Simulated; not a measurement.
# TiSi₂: a line through a two-coordinate scan, part 2 of 2

Aim: follow the energy of TiSi2 (Cmcm, No. 63; 6 atoms in the cell) along one coordinate, volume per atom, with the other held at stretch along b over the lengths across it = 0.923.

DFT PBE, scalar-relativistic, plane waves, PAW.

## Step 7: The run at (14.348 Å³, 0.923)

input.yaml reads:

```yaml
crystal:
  lattice:
    - [1.8216578475, -6.4280246511, 0.0]
    - [1.8216578475, 6.4280246511, 0.0]
    - [0.0, 0.0, 3.6758808115]
  atoms:
    - { symbol: Ti, position: [0.8968075258, 0.1031924742, 0.75] }
    - { symbol: Ti, position: [0.1031924742, 0.8968075258, 0.25] }
    - { symbol: Si, position: [0.5591373591, 0.4408626409, 0.75] }
    - { symbol: Si, position: [0.4408626409, 0.5591373591, 0.25] }
    - { symbol: Si, position: [0.2498287182, 0.7501712818, 0.75] }
    - { symbol: Si, position: [0.7501712818, 0.2498287182, 0.25] }
basis:
  ecutwfc: 520.0
kpoints:
  mp_grid: { grid: [12, 12, 12] }
hamiltonian:
  xc: pbe
  pseudopotentials: { kind: paw, paw: { folder: soft_1 } }
scf:
  occupations: { method: gaussian, width: 0.15 }
output:
  forces: true
  stress: true
  eigenvalues: true
```

Started as:

```
$ dft run input.yaml --threads 4 --pin off --max-ram 8192MiB --backend cpu --events-out ev --progress --plain --runs-dir out
```

The log of the run, shortened:

```text
Warning: RAYON_NUM_THREADS=4 ignored (pool sized by the plan → 4); use --threads N
[...]
Pseudopotentials: kind: paw
Pseudopotential: Ti, paw, valence charge 12, recommended cutoff 420 eV (normal), <dir>
Pseudopotential: Si, paw, valence charge 4, recommended cutoff 420 eV (normal), <dir>
Functional definition: PBE
[...]
Crystal: 6 atoms, lattice volume = 86.087 Å³
Basis set: ecut = 520 eV, 2329 PW (Γ), exchange–correlation on 100×100×60 points (8 copies of the dense FFT grid, shifted against one another)
Bands: 26, of which v1, the nominal top of the filled ones, is band 20 counted from 1 (19 counted from 0)
Symmetry: 8 space group operations
Space group: Cmcm (ITA 63), of the structure as read, at distance tolerance 4.4e-5 Å
k-points: 301 of 1728
[...]
SCF iter   1: F=—  HF=-7546.284226 eV  |F-HF|=—  |Δ(HF+E_count)|=         —  Δρ=3.62e-2  dr2=2.11e0  ethr=3.10e-3  ⟨swp⟩=6.1  Hψ=36221  notcnv=0
[...]
SCF iter   7: F=-7545.742864 eV  HF=-7545.742864 eV  |F-HF|=4.38e-8  |Δ(HF+E_count)|=   5.24e-7  Δρ=1.21e-5  dr2=6.24e-8  ethr=2.50e-10  ⟨swp⟩=7.1  Hψ=40041  notcnv=0
[...]
SCF converged after 7 iterations
Free energy (F): -7545.742864 eV
[...]
E sigma→0 (E₀):  -7545.732255 eV
Entropy (-TS):   -0.021218 eV (-3.536 meV/atom)
Fermi energy:    12.732910 eV
[...]
--- Forces (eV/Å), atoms counted from 1 ---
  atom   1  Ti     0.00000000    -0.63887372     0.00000000
  atom   2  Ti     0.00000000     0.63887372     0.00000000
  atom   3  Si     0.00000000    -0.35437277     0.00000000
  atom   4  Si     0.00000000     0.35437277     0.00000000
  atom   5  Si     0.00000000     0.04795176     0.00000000
  atom   6  Si     0.00000000    -0.04795176     0.00000000
[...]
--- Stress (GPa, compression-positive) ---
       -6.188279       0.000000       0.000000
        0.000000      10.556453       0.000000
        0.000000       0.000000      -6.333641
  P = ⅓ Tr σ = -0.6552 GPa (-6.552 kbar)
--- Band table (eV; the first three rows and the last of 301) ---
[... band rows left out ...]
[...]
```

Wall time 16 s (4 threads of Arm Neoverse V1, shared host); peak memory 0.86 GiB.

Energy on the map's scale: 40 meV/atom.

## Step 8: The run at (14.730 Å³, 0.923)

input.yaml, as its differences from that of step 7:

```diff
@@ -2,5 +2,5 @@
   lattice:
-    - [1.8216578475, -6.4280246511, 0.0]
-    - [1.8216578475, 6.4280246511, 0.0]
-    - [0.0, 0.0, 3.6758808115]
+    - [1.837692692, -6.4846062844, 0.0]
+    - [1.837692692, 6.4846062844, 0.0]
+    - [0.0, 0.0, 3.7082371498]
   atoms:
```

Started as:

```
$ dft run input.yaml --threads 4 --pin off --max-ram 8192MiB --backend cpu --events-out ev --progress --plain --runs-dir out
```

The log of the run, shortened:

```text
[...]
SCF converged after 7 iterations
Free energy (F): -7545.709112 eV
[...]
E sigma→0 (E₀):  -7545.698027 eV
Entropy (-TS):   -0.022171 eV (-3.695 meV/atom)
Fermi energy:    12.341995 eV
[...]
--- Forces (eV/Å), atoms counted from 1 ---
  atom   1  Ti     0.00000000    -0.52579563     0.00000000
  atom   2  Ti     0.00000000     0.52579563     0.00000000
  atom   3  Si     0.00000000    -0.25761245     0.00000000
  atom   4  Si     0.00000000     0.25761245     0.00000000
  atom   5  Si     0.00000000     0.04163931     0.00000000
  atom   6  Si     0.00000000    -0.04163931     0.00000000
[...]
--- Stress (GPa, compression-positive) ---
       -9.109635       0.000000       0.000000
        0.000000       6.838643       0.000000
        0.000000       0.000000      -9.671152
  P = ⅓ Tr σ = -3.9807 GPa (-39.807 kbar)
--- Band table (eV; the first three rows and the last of 301) ---
  k-point 0: bands = ["-44.4988", "-44.4877", "-20.8360", "-20.8302", "-20.8154", "-20.8098", "-20.8016", "-20.7166", "-0.4137", "2.0915", "4.0959", "8.5528", "9.1294", "9.2743", "9.5159", "9.9896", "10.0431", "10.7609", "10.8752", "12.6737", "12.8918", "13.0803", "13.1792", "13.4121", [...]
[...]
```

Run time: 19 s. Hardware: 4 threads of Arm Neoverse V1, shared host; peak memory 0.91 GiB.

That is 46 meV/atom from the zero.

## Step 9: Grid point (15.113 Å³, 0.923)

input.yaml, as its differences from that of step 8:

```diff
@@ -2,5 +2,5 @@
   lattice:
-    - [1.837692692, -6.4846062844, 0.0]
-    - [1.837692692, 6.4846062844, 0.0]
-    - [0.0, 0.0, 3.7082371498]
+    - [1.8534841084, -6.5403289404, 0.0]
+    - [1.8534841084, 6.5403289404, 0.0]
+    - [0.0, 0.0, 3.7401022799]
   atoms:
```

Started as:

```
$ dft run input.yaml --threads 4 --pin off --max-ram 8192MiB --backend cpu --events-out ev --progress --plain --runs-dir out
```

The log of the run, shortened:

```text
[...]
SCF converged after 8 iterations
Free energy (F): -7545.630847 eV
[...]
E sigma→0 (E₀):  -7545.619260 eV
Entropy (-TS):   -0.023174 eV (-3.862 meV/atom)
Fermi energy:    11.966450 eV
[...]
--- Forces (eV/Å), atoms counted from 1 ---
  atom   1  Ti     0.00000000    -0.42320136    -0.00000000
  atom   2  Ti    -0.00000000     0.42320136     0.00000000
  atom   3  Si    -0.00000000    -0.17157531     0.00000000
  atom   4  Si     0.00000000     0.17157531    -0.00000000
  atom   5  Si     0.00000000     0.03548104    -0.00000000
  atom   6  Si    -0.00000000    -0.03548104     0.00000000
[...]
--- Stress (GPa, compression-positive) ---
      -11.620757      -0.000000       0.000000
       -0.000000       3.562220      -0.000000
        0.000000      -0.000000     -12.529730
  P = ⅓ Tr σ = -6.8628 GPa (-68.628 kbar)
--- Band table (eV; the first three rows and the last of 301) ---
  k-point 0: bands = ["-44.9415", "-44.9317", "-21.2694", "-21.2641", "-21.2508", "-21.2382", "-21.2378", "-21.1538", "-0.6096", "1.8260", "3.8458", "8.2092", "8.8179", "8.9659", "9.1920", "9.6939", "9.7067", "10.4322", "10.4798", "12.2961", "12.4331", "12.6870", "12.7893", "13.0175", [...]
[...]
```

Run time: 21 s. Hardware: 4 threads of Arm Neoverse V1, shared host; peak memory 0.9 GiB.

That is 59 meV/atom from the zero.

## Step 10: Grid point (15.496 Å³, 0.923)

input.yaml, as its differences from that of step 9:

```diff
@@ -2,5 +2,5 @@
   lattice:
-    - [1.8534841084, -6.5403289404, 0.0]
-    - [1.8534841084, 6.5403289404, 0.0]
-    - [0.0, 0.0, 3.7401022799]
+    - [1.8690109332, -6.595117941, 0.0]
+    - [1.8690109332, 6.595117941, 0.0]
+    - [0.0, 0.0, 3.771433497]
   atoms:
```

Started as:

```
$ dft run input.yaml --threads 4 --pin off --max-ram 8192MiB --backend cpu --events-out ev --progress --plain --runs-dir out
```

The log of the run, shortened:

```text
[...]
SCF converged after 8 iterations
Free energy (F): -7545.514125 eV
[...]
E sigma→0 (E₀):  -7545.501987 eV
Entropy (-TS):   -0.024276 eV (-4.046 meV/atom)
Fermi energy:    11.606097 eV
[...]
--- Forces (eV/Å), atoms counted from 1 ---
  atom   1  Ti     0.00000000    -0.33073977    -0.00000000
  atom   2  Ti    -0.00000000     0.33073977     0.00000000
  atom   3  Si    -0.00000000    -0.09493792    -0.00000000
  atom   4  Si     0.00000000     0.09493792     0.00000000
  atom   5  Si     0.00000000     0.02948402     0.00000000
  atom   6  Si    -0.00000000    -0.02948402    -0.00000000
[...]
--- Stress (GPa, compression-positive) ---
      -13.770472      -0.000000       0.000000
       -0.000000       0.678982      -0.000000
        0.000000      -0.000000     -14.965731
  P = ⅓ Tr σ = -9.3524 GPa (-93.524 kbar)
--- Band table (eV; the first three rows and the last of 301) ---
  k-point 0: bands = ["-45.3655", "-45.3569", "-21.6851", "-21.6801", "-21.6681", "-21.6567", "-21.6487", "-21.5728", "-0.7951", "1.5745", "3.6070", "7.8758", "8.5203", "8.6721", "8.8849", "9.3862", "9.4104", "10.0996", "10.1176", "11.9337", "11.9995", "12.3096", "12.4151", "12.6397", [...]
[...]
```

It took 22 s on 4 threads of Arm Neoverse V1, shared host; peak memory 0.9 GiB.

On the map this point reads 78 meV/atom.

## Step 11: Variant: mp_grid.grid [15, 15, 15], pseudopotentials.kind nc, pseudopotentials.accuracy standard, ecutwfc left out, folder left out

input.yaml, as its differences from that of step 10:

```diff
@@ -12,9 +12,7 @@
     - { symbol: Si, position: [0.7501712818, 0.2498287182, 0.25] }
-basis:
-  ecutwfc: 520.0
 kpoints:
-  mp_grid: { grid: [12, 12, 12] }
+  mp_grid: { grid: [15, 15, 15] }
 hamiltonian:
   xc: pbe
-  pseudopotentials: { kind: paw, paw: { folder: soft_1 } }
+  pseudopotentials: { kind: nc, accuracy: standard }
 scf:
@@ -23,3 +21,3 @@
   forces: true
+  eigenvalues: true
   stress: true
-  eigenvalues: true
```

Started as:

```
$ dft run input.yaml --threads 4 --pin off --max-ram 8192MiB --backend cpu --events-out ev --progress --plain --runs-dir out
```

The log of the run, shortened:

```text
Warning: RAYON_NUM_THREADS=4 ignored (pool sized by the plan → 4); use --threads N
[...]
Pseudopotentials: kind: nc
Pseudopotential: Ti, nc, valence charge 12, recommended cutoff 1142.878222 eV (normal), Ti.nc.paw (PseudoDojo's, or run here from an input of PseudoDojo's; its table is named by hamiltonian.pseudopotentials.accuracy)
Pseudopotential: Si, nc, valence charge 4, recommended cutoff 489.804952 eV (normal), Si.nc.paw (PseudoDojo's, or run here from an input of PseudoDojo's; its table is named by hamiltonian.pseudopotentials.accuracy)
Functional definition: PBE
[...]
Crystal: 6 atoms, lattice volume = 92.976 Å³
Basis set: ecut = 1142.878222 eV, 8163 PW (Γ), exchange–correlation on 160×160×90 points (8 copies of the dense FFT grid, shifted against one another)
Bands: 26, of which v1, the nominal top of the filled ones, is band 20 counted from 1 (19 counted from 0)
Symmetry: 8 space group operations
[...]
SCF iter   8: F=-3693.784804 eV  HF=-3693.784804 eV  |F-HF|=4.62e-9  |Δ(HF+E_count)|=   1.26e-7  Δρ=3.46e-6  dr2=1.10e-8  ethr=2.50e-10  ⟨swp⟩=9.5  Hψ=67977  notcnv=0
[...]
SCF converged after 8 iterations
Free energy (F): -3693.784804 eV
[...]
E sigma→0 (E₀):  -3693.773057 eV
Entropy (-TS):   -0.023494 eV (-3.916 meV/atom)
Fermi energy:    11.661795 eV
[...]
--- Forces (eV/Å), atoms counted from 1 ---
  atom   1  Ti    -0.00000000    -0.33055895    -0.00000000
  atom   2  Ti     0.00000000     0.33055895     0.00000000
  atom   3  Si    -0.00000000    -0.09367820    -0.00000000
  atom   4  Si     0.00000000     0.09367820     0.00000000
  atom   5  Si     0.00000000     0.02967658     0.00000000
  atom   6  Si    -0.00000000    -0.02967658    -0.00000000
[...]
--- Stress (GPa, compression-positive) ---
      -13.789662      -0.000000       0.000000
       -0.000000       0.710842      -0.000000
        0.000000      -0.000000     -14.934884
  P = ⅓ Tr σ = -9.3379 GPa (-93.379 kbar)
--- Band table (eV; the first three rows and the last of 512) ---
[... band rows left out ...]
[...]
```

It took 97 s on 4 threads of Arm Neoverse V1, shared host; peak memory 3 GiB.

| run | ending | energy change | pressure (GPa) | gap (eV) | force (eV/Å) | cycles | time |
| --- | --- | --- | --- | --- | --- | --- | --- |
| step 10 | converged | - | -9.4 | 0.00 | 0.33 | 8 | 22 s |
| variant | converged | not comparable | -9.3 | 0.00 | 0.33 | 8 | 97 s |

Total energies don't compare across a change of potentials; pressure, gap, moments and forces, where computed, barely move. Cost: 97 s against 22 s.

## Step 12: The line in numbers

This closing draws on all 2 parts.

```
volume per atom (Å³)  step  energy (meV/atom)  slope (meV/atom per Å³)  pressure (GPa)  largest force on an atom (eV/Å)
              13.200     3                 80                      −80            12.8                             1.05
              13.583     4                 56                      −48             7.6                             0.90
              13.965     6                 43                      −20             3.2                             0.76
              14.348     7                 40                        4            −0.7                             0.64
              14.730     8                 46                       25            −4.0                             0.53
              15.113     9                 59                       43            −6.9                             0.42
              15.496    10                 78                       58            −9.4                             0.33
```

Energies count from the relaxed crystal. Slopes come from the forces (and the stress, where the cell changes), not from differences of energies.

```csv
run,outcome
"step 5, run with mp_grid.grid [4, 4, 4], ecutwfc left out (against step 4)",-2.3 meV/atom
"step 11, run with mp_grid.grid [15, 15, 15], pseudopotentials.kind nc, pseudopotentials.accuracy standard, ecutwfc left out, folder left out (against step 10)",converged
```

What this shows: Along the line the energy is lowest at 14.348 Å³, 40 meV/atom from the zero. Energies and slopes round the minimum, fitted together, put the minimum at 14.2787 Å³, with a curvature of about 60 meV/atom per (Å³)². V·d²E/dV² there is about 140 GPa, a bulk modulus under this line's constraint. The highest point computed, at 13.200 Å³, lies 40 meV/atom above the lowest. This is one cut through a surface in two coordinates; the map's lowest point lies off it.
